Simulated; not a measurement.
# Si: As on a Si site

Aim: make an As on a Si site in a supercell of 32 atoms of Si, relax it, in the charges +1, 0, and find its formation energy, moment and surroundings.

Program: an electronic-structure code. Level of theory: DFT LDA, scalar-relativistic, plane waves, PAW. These are calculated values, not measurements.

## Step 1: The starting structure

Symmetry: Fd-3m, No. 227, cubic system. The conventional cell has a = 5.444 Å, b = 5.444 Å, c = 5.444 Å, α = 90.00°, β = 90.00°, γ = 90.00°. Si (site symmetry -43m) is surrounded by 4 Si at 2.36 Å.

Coordinates:

```
Si
1.0
     0.00000    2.72185    2.72185
     2.72185    0.00000    2.72185
     2.72185    2.72185    0.00000
Si
2
Direct
  0.75000 0.75000 0.75000
  0.50000 0.50000 0.50000
```

Source of the structure: the Materials Project (structure only).

## Step 2: Probe: one point at the start

File input.yaml:

```yaml
crystal:
  lattice:
    - [0.0, 2.72185119, 2.72185119]
    - [2.72185119, 0.0, 2.72185119]
    - [2.72185119, 2.72185119, 0.0]
  atoms:
    - { symbol: Si, position: [0.75, 0.75, 0.75] }
    - { symbol: Si, position: [0.5, 0.5, 0.5] }
basis:
  ecutwfc: 420
kpoints:
  mp_grid: { grid: [6, 6, 6] }
hamiltonian:
  xc: lda
scf:
  occupations: { method: gaussian, width: 0.1 }
output:
  forces: true
  stress: true
  eigenvalues: true
```

Command:

```bash
$ dft run input.yaml --threads 4 --pin off --max-ram 8192MiB --backend cpu --events-out ev --progress --plain --runs-dir out
```

The log of the run, shortened:

```text
[...]
SCF converged after 6 iterations
Free energy (F): -1217.264650 eV
[...]
E sigma→0 (E₀):  -1217.264650 eV
Entropy (-TS):   -0.000000 eV (-0.000 meV/atom)
Fermi energy:    6.284612 eV
[...]
--- Forces (eV/Å), atoms counted from 1 ---
  atom   1  Si    -0.00000000    -0.00000000    -0.00000000
  atom   2  Si    -0.00000000    -0.00000000     0.00000000
[...]
--- Stress (GPa, compression-positive) ---
       -2.059014      -0.000000       0.000000
        0.000000      -2.059014       0.000000
        0.000000      -0.000000      -2.059014
  P = ⅓ Tr σ = -2.0590 GPa (-20.590 kbar)
--- Band table (eV; the first three rows and the last of 16) ---
  k-point 0: bands = ["-5.9335", "5.9849", "5.9849", "5.9849", "8.5038", "8.5038", "8.5038", "9.0834"]
[...]
```

Wall time 0.47 s (4 threads of Arm Neoverse V2, shared host); peak memory 0.25 GiB.

The probe gives pressure -2.1 GPa, largest force 0.00 eV/Å, gap on this mesh 0.61 eV. By this gap the next run takes a mesh of 8×8×8 and a smearing of 0.02 eV.

## Step 3: Full relaxation

input.yaml: that of step 2 with these lines changed.

```diff
@@ -11,3 +11,3 @@
 kpoints:
-  mp_grid: { grid: [6, 6, 6] }
+  mp_grid: { grid: [8, 8, 8] }
 hamiltonian:
@@ -15,3 +15,3 @@
 scf:
-  occupations: { method: gaussian, width: 0.1 }
+  occupations: { method: gaussian, width: 0.02 }
 output:
@@ -20 +20,6 @@
   eigenvalues: true
+relax:
+  adjacent_minimum: "off"
+  f_tol: 0.005
+  max_steps: 80
+  cell: { stress_tol: 0.05 }
```

Command:

```bash
$ dft run input.yaml --threads 4 --pin off --max-ram 8192MiB --backend cpu --events-out ev --progress --plain --runs-dir out
```

The log of the run:

```text
Warning: RAYON_NUM_THREADS=4 ignored (pool sized by the plan → 4); use --threads N
Engine: dft, aarch64-unknown-linux-gnu
Pseudopotentials: kind: paw
Pseudopotential: Si, paw, valence charge 4, recommended cutoff 420 eV (normal), Si.paw
Functional definition: SPW92
  exchange = slater_x
  correlation = pw_c
Crystal: 2 atoms, lattice volume = 40.330 Å³
Basis set: ecut = 420 eV, 749 PW (Γ)
Bands: 8, of which v1, the nominal top of the filled ones, is band 4 counted from 1 (3 counted from 0)
Symmetry: 48 space group operations
Space group: Fd-3m (ITA 227), of the structure as read, at distance tolerance 3.4e-5 Å
k-points: 29 of 512
Non-local potential: Si, projectors of the file, l = 0: 2, l = 1: 2, l = 2: 2
PAW form: soft (Blöchl's): semilocal exchange-correlation on the pseudo side does not see the compensation charge
PAW frozen core: Si, regenerated for the run's functional, and the local potential with it (the file was generated under x = pbe(κ = 0.804, μ = 0.2195149727645171), c = pbe(β = 0.06672455060314922))
PAW one-centre angular grid: Si, 110 points (default); XC on 64 Gauss nodes
Initial density: superposition of atomic densities (neutral atoms: chi_scale 0, normalization atom), corrected by the library's trained network
Initial wavefunctions: pseudopotential atomic-orbital guess
Functional: x = slater, c = lda
SCF iter   1: F=—  HF=-1217.286885 eV  |F-HF|=—  |Δ(HF+E_count)|=         —  Δρ=4.26e-3  dr2=4.35e-3  ethr=1.77e-3  ⟨swp⟩=6.2  Hψ=2110  notcnv=0
preconditioner: auto → none  [insulator: Δε(μ)=0.531 eV  Ē_g=9.377 eV  σ=0.020 eV  W_gap=1.00  n_scr=8 (ndim 8)  ℏωp=16.5 eV  f_vac=0.000  D(μ)=0.00/eV (n_scr^D=0)  ε∞_Penn≈4.1]
SCF iter   2: F=—  HF=-1217.286362 eV  |F-HF|=—  |Δ(HF+E_count)|=   5.23e-4  Δρ=1.97e-3  dr2=9.21e-4  ethr=5.44e-5  ⟨swp⟩=2.1  Hψ=541  notcnv=0
SCF iter   3: F=—  HF=-1217.286196 eV  |F-HF|=—  |Δ(HF+E_count)|=   1.66e-4  Δρ=8.31e-5  dr2=2.71e-6  ethr=1.15e-5  ⟨swp⟩=1.2  Hψ=244  notcnv=0
SCF iter   4: F=—  HF=-1217.286199 eV  |F-HF|=—  |Δ(HF+E_count)|=   3.19e-6  Δρ=2.88e-5  dr2=3.78e-7  ethr=3.39e-8  ⟨swp⟩=2.1  Hψ=348  notcnv=0
iter 5 did not close the SCF: its close was put off for the readings that it lacked (scf_convergence_deferred on its scf_iter line)
SCF iter   5: F=-1217.286199 eV  HF=-1217.286199 eV  |F-HF|=8.46e-9  |Δ(HF+E_count)|=   1.39e-7  Δρ=8.08e-6  dr2=1.96e-8  ethr=4.72e-9  ⟨swp⟩=2.0  Hψ=348  notcnv=0
SCF iter   6: F=-1217.286199 eV  HF=-1217.286199 eV  |F-HF|=7.05e-12  |Δ(HF+E_count)|=   5.95e-9  Δρ=2.17e-7  dr2=1.47e-11  ethr=2.45e-10  ⟨swp⟩=2.0  Hψ=817  notcnv=0
SCF 1 converged in 6 iterations: F = -1217.286199 eV  dr2 = 1.47e-11
relax step   1: F+E_penalty+E_count = -1217.28619870 eV  Δ(F+E_penalty+E_count) = +0.000e0 eV  max|allowed force component| = 4.163e-17 eV/Å  Δτ_max = 0.0000 Å  P = -2.114 GPa  Ω = 40.330 Å³  (6 SCF iters, dr2 threshold 1.00e-7 eV, accepted)
[... 10 lines left out ...]
relax step   2: F+E_penalty+E_count = -1217.29218534 eV  Δ(F+E_penalty+E_count) = -5.987e-3 eV  max|allowed force component| = 3.469e-17 eV/Å  Δτ_max = 0.0000 Å  P = -0.518 GPa  Ω = 39.630 Å³  energy of the carried Pulay correction = +1.885e-4 eV  (4 SCF iters, dr2 threshold 2.00e-7 eV, accepted)
[... 7 lines left out ...]
relax step   3: F+E_penalty+E_count = -1217.29259261 eV  Δ(F+E_penalty+E_count) = -4.073e-4 eV  max|allowed force component| = 7.228e-17 eV/Å  Δτ_max = 0.0000 Å  P = +0.020 GPa  Ω = 39.408 Å³  energy of the carried Pulay correction = +2.490e-4 eV  (3 SCF iters, dr2 threshold 2.00e-7 eV, accepted)
[... 8 lines left out ...]
relax step   4: F+E_penalty+E_count = -1217.29235526 eV  Δ(F+E_penalty+E_count) = +2.374e-4 eV  max|allowed force component| = 1.087e-16 eV/Å  Δτ_max = 0.0000 Å  P = +0.012 GPa  Ω = 39.408 Å³  stress off target by 1.16e-2 GPa  SCF on the basis re-selected at this cell (its energy is not comparable with the rows above)  (4 SCF iters)
basis re-selected at this cell: Δ(F+E_penalty+E_count) = +2.374e-4 eV, ΔP = -0.008 GPa vs the last step (what re-selecting the basis moved, of the pressure what is left beyond the Pulay correction that the steps carried, after the strain that the cell walked since its last selection, with what the two solves' SCF thresholds leave and, on support functions, any second-order correction that the steps lacked; it is no measure of the basis error at this ecutwfc). This SCF's stress stands 1.16e-2 GPa from its target on what of the cell is left free (relax.cell.stress_tol is 5.00e-2 GPa) and its largest allowed force component is 1.09e-16 eV/Å (relax.f_tol is 5.00e-3 eV/Å): within both
SCF converged after 4 iterations
Free energy (F): -1217.292355 eV
Harris-Foulkes:  -1217.292355 eV  (|F-HF|=6.82e-13)
Internal energy: -1217.292355 eV  (E = F + TS)
E sigma→0 (E₀):  -1217.292355 eV
Fermi energy:    6.465677 eV
--- Per-component energies (eV) ---
  E_band       = 8.809584
  E_kinetic    = 81.489061
  E_local      = -55.931839  (includes V_loc(G=0)·N_el)
  E_nonlocal   = 54.261932
  E_hartree    = 14.698963
  E_xc         = -109.860479
  E_vxc        = -94.576196  (∫ρ·V_xc dr)
  E_paw        = -972.370245  (= ΣΔE_a)
  E_vpaw       = -5.831314  (= ΣTr[D̂ρ^β])
  E_aug_tail   = 0.000011  (compensation charges beyond the density's cutoff)
  E_ewald      = -229.748422
  E_core_change = 0.168661  (= ΣΔE_core)
  E_smearing   = -0.000000  (= −TS)
  E_closure    = 0.000000  (closes the sum)
  Σ components = -1217.292355   (vs F -1217.292355, Δ=0.00e0)
--- Forces (eV/Å), atoms counted from 1 ---
  atom   1  Si     0.00000000     0.00000000     0.00000000
  atom   2  Si    -0.00000000    -0.00000000    -0.00000000
  max |Σ_I F_I| component: 3.70e-17 eV/Å
--- Stress (GPa, compression-positive) ---
        0.011641       0.000000       0.000000
        0.000000       0.011641       0.000000
       -0.000000      -0.000000       0.011641
  P = ⅓ Tr σ = 0.0116 GPa (0.116 kbar)
--- Band table (eV; the first three rows and the last of 29) ---
  k-point 0: bands = ["-5.8542", "6.2205", "6.2205", "6.2205", "8.7527", "8.7527", "8.7527", "9.5835"]
  k-point 1: bands = ["-5.6472", "4.6002", "5.9264", "5.9264", "8.6827", "9.1830", "9.1830", "10.9249"]
  k-point 2: bands = ["-5.0428", "2.2444", "5.4511", "5.4511", "8.1950", "9.6980", "9.6980", "13.1023"]
  k-point 28: bands = ["-1.4793", "-1.4793", "2.2757", "2.2757", "10.4031", "10.4031", "11.1977", "11.1977"]
--- Relaxed structure (3 steps of the walk, 3 accepted, 1 SCFs on fresh bases) ---
  F+E_penalty+E_count = -1217.29235526 eV   max|allowed force component| = 1.087e-16 eV/Å   (the final SCF, on the basis selected at the relaxed cell)
  cell:  # Å, volume = 39.4085 Å³
    - [3.073146257340153e-34, 2.700971142589445, 2.700971142589445]
    - [2.700971142589445, 5.09537203289559e-35, 2.700971142589445]
    - [2.700971142589445, 2.700971142589445, 1.5445346474714759e-34]
  atoms:
    - { symbol: Si, position: [0.7500000000000001, 0.7500000000000001, 0.7500000000000001] }
    - { symbol: Si, position: [0.5000000000000001, 0.5000000000000001, 0.5000000000000001] }
```

Wall time 1.2 s (4 threads of Arm Neoverse V2, shared host); peak memory 0.28 GiB.

Step by step:

```
step  E - E(step 1) (eV/cell)  largest force component (eV/Å)  pressure (GPa)  volume (Å³)
   1                   0.0000                          0.0000           -2.11        40.33
   2                  -0.0060                          0.0000           -0.52        39.63
   3                  -0.0064                          0.0000            0.02        39.41
   4                  -0.0062                          0.0000            0.01        39.41
```

Step 1 is the start. Step 4 repeats the geometry before it on a plane-wave basis chosen anew for that cell, so its energy need not be comparable with the rows above.

Lengths and angles in the start's conventional setting:

|  | before | after | change |
| --- | --- | --- | --- |
| a (Å) | 5.444 | 5.402 | -0.8 % |
| b (Å) | 5.444 | 5.402 | -0.8 % |
| c (Å) | 5.444 | 5.402 | -0.8 % |
| volume (Å³/atom) | 20.16 | 19.70 | -2.3 % |
| shortest distance (Å) | 2.357 | 2.339 | -0.8 % |
| space group (0.01 Å) | Fd-3m | Fd-3m | same |

The run keeps the 48 symmetry operations of the start, so it could not have lowered the symmetry.

## Step 4: Relaxing again on a mesh for the new cell

input.yaml: that of step 3 with these lines changed.

```diff
@@ -2,5 +2,5 @@
   lattice:
-    - [0.0, 2.72185119, 2.72185119]
-    - [2.72185119, 0.0, 2.72185119]
-    - [2.72185119, 2.72185119, 0.0]
+    - [0.0, 2.7009711426, 2.7009711426]
+    - [2.7009711426, 0.0, 2.7009711426]
+    - [2.7009711426, 2.7009711426, 0.0]
   atoms:
@@ -11,3 +11,3 @@
 kpoints:
-  mp_grid: { grid: [8, 8, 8] }
+  mp_grid: { grid: [12, 12, 12] }
 hamiltonian:
```

Command:

```bash
$ dft run input.yaml --threads 4 --pin off --max-ram 8192MiB --backend cpu --events-out ev --progress --plain --runs-dir out
```

The log of the run, shortened:

```text
Warning: RAYON_NUM_THREADS=4 ignored (pool sized by the plan → 4); use --threads N
[...]
[... 3 set-up lines as earlier in the session ...]
[...]
Crystal: 2 atoms, lattice volume = 39.408 Å³
Basis set: ecut = 420 eV, 749 PW (Γ)
Bands: 8, of which v1, the nominal top of the filled ones, is band 4 counted from 1 (3 counted from 0)
[... 1 set-up line as earlier in the session ...]
[...]
--- Relaxed structure (1 steps of the walk, 1 accepted, 1 SCFs on fresh bases) ---
  F+E_penalty+E_count = -1217.29656280 eV   max|allowed force component| = 1.850e-17 eV/Å   (the final SCF, on the basis selected at the relaxed cell)
  cell:  # Å, volume = 39.4085 Å³
    - [0.0, 2.7009711426, 2.7009711426]
    - [2.7009711426, 0.0, 2.7009711426]
    - [2.7009711426, 2.7009711426, 0.0]
  atoms:
    - { symbol: Si, position: [0.75, 0.75, 0.75] }
    - { symbol: Si, position: [0.5, 0.5, 0.5] }
```

It took 1.4 s on 4 threads of Arm Neoverse V2, shared host; peak memory 0.31 GiB.

Relaxation path:

| step | E - E(step 1) (eV/cell) | largest force component (eV/Å) | pressure (GPa) | volume (Å³) |
| --- | --- | --- | --- | --- |
| 1 | 0.0000 | 0.0000 | 0.00 | 39.41 |
| 2 | 0.0000 | 0.0000 | 0.00 | 39.41 |

Step 1 is the start. Step 2 repeats the geometry before it on a plane-wave basis chosen anew for that cell, so its energy need not be comparable with the rows above.

Lengths and angles in the start's conventional setting:

|  | before | after | change |
| --- | --- | --- | --- |
| a (Å) | 5.402 | 5.402 | 0.0 % |
| b (Å) | 5.402 | 5.402 | 0.0 % |
| c (Å) | 5.402 | 5.402 | 0.0 % |
| volume (Å³/atom) | 19.70 | 19.70 | 0.0 % |
| shortest distance (Å) | 2.339 | 2.339 | 0.0 % |
| space group (0.01 Å) | Fd-3m | Fd-3m | same |

Forces and stress were held to the start's 48 operations: a distortion of lower symmetry was not tested.

## Step 5: Changing settings: mixing.algorithm broyden, mixing.beta 0.1

input.yaml: that of step 4 with these lines changed.

```diff
@@ -16,10 +16,6 @@
   occupations: { method: gaussian, width: 0.02 }
+  mixing: { algorithm: broyden, beta: 0.1 }
 output:
   forces: true
+  eigenvalues: true
   stress: true
-  eigenvalues: true
-relax:
-  adjacent_minimum: "off"
-  f_tol: 0.005
-  max_steps: 80
-  cell: { stress_tol: 0.05 }
```

Command:

```bash
$ dft run input.yaml --threads 4 --pin off --max-ram 8192MiB --backend cpu --events-out ev --progress --plain --runs-dir out
```

The log of the run, shortened:

```text
Warning: RAYON_NUM_THREADS=4 ignored (pool sized by the plan → 4); use --threads N
[...]
[... 3 set-up lines as earlier in the session ...]
[...]
Crystal: 2 atoms, lattice volume = 39.408 Å³
Basis set: ecut = 420 eV, 749 PW (Γ)
Bands: 8, of which v1, the nominal top of the filled ones, is band 4 counted from 1 (3 counted from 0)
[... 1 set-up line as earlier in the session ...]
[...]
--- Forces (eV/Å), atoms counted from 1 ---
  atom   1  Si     0.00000000    -0.00000000     0.00000000
  atom   2  Si     0.00000000     0.00000000    -0.00000000
[...]
--- Stress (GPa, compression-positive) ---
        0.004055      -0.000000      -0.000000
       -0.000000       0.004055      -0.000000
       -0.000000      -0.000000       0.004055
  P = ⅓ Tr σ = 0.0041 GPa (0.041 kbar)
--- Band table (eV; the first three rows and the last of 72) ---
  k-point 0: bands = ["-5.8555", "6.2189", "6.2189", "6.2189", "8.7518", "8.7518", "8.7518", "9.5819"]
[...]
```

Wall time 1 s (4 threads of Arm Neoverse V2, shared host); peak memory 0.29 GiB.

| run | ending | energy change | pressure (GPa) | gap (eV) | force (eV/Å) | cycles | time |
| --- | --- | --- | --- | --- | --- | --- | --- |
| step 4 | converged | 0 | 0.0 | 0.44 | 0.00 | - | 1.4 s |
| variant | converged | 0.0 meV/atom | 0.0 | 0.44 | 0.00 | 7 | 1 s |

The changed mixing doesn't alter the result here (within 0.5 meV/atom).

## Step 6: Band edges over the zone of the host

input.yaml: that of step 4 with these lines changed.

```diff
@@ -10,4 +10,6 @@
   ecutwfc: 420
+  xc_grid: 2
 kpoints:
   mp_grid: { grid: [12, 12, 12] }
+  band_path: { path: [VBM, CBM], npoints: 2 }
 hamiltonian:
@@ -20,6 +22 @@
   eigenvalues: true
-relax:
-  adjacent_minimum: "off"
-  f_tol: 0.005
-  max_steps: 80
-  cell: { stress_tol: 0.05 }
```

Command:

```bash
$ dft run input.yaml --threads 4 --pin off --max-ram 8192MiB --backend cpu --events-out ev --progress --plain --runs-dir out
```

The log of the run, shortened:

```text
[...]
SCF converged after 6 iterations
Free energy (F): -1217.296563 eV
[...]
E sigma→0 (E₀):  -1217.296563 eV
Fermi energy:    6.440234 eV
[...]
--- Forces (eV/Å), atoms counted from 1 ---
  atom   1  Si     0.00000000     0.00000000    -0.00000000
  atom   2  Si    -0.00000000    -0.00000000    -0.00000000
[...]
--- Stress (GPa, compression-positive) ---
        0.003450       0.000000      -0.000000
        0.000000       0.003450       0.000000
        0.000000      -0.000000       0.003450
  P = ⅓ Tr σ = 0.0034 GPa (0.034 kbar)
--- Band table (eV; the first three rows and the last of 72) ---
  k-point 0: bands = ["-5.8556", "6.2187", "6.2187", "6.2187", "8.7517", "8.7517", "8.7517", "9.5817"]
[...]
```

Run time: 1.1 s. Hardware: 4 threads of Arm Neoverse V2, shared host; peak memory 0.29 GiB.

Valence top (0.000, 0.000, 0.000), conduction bottom (0.000, 0.422, 0.422) in fractional k; the gap is 0.443 eV.

(Continued in part 2 of 3.)
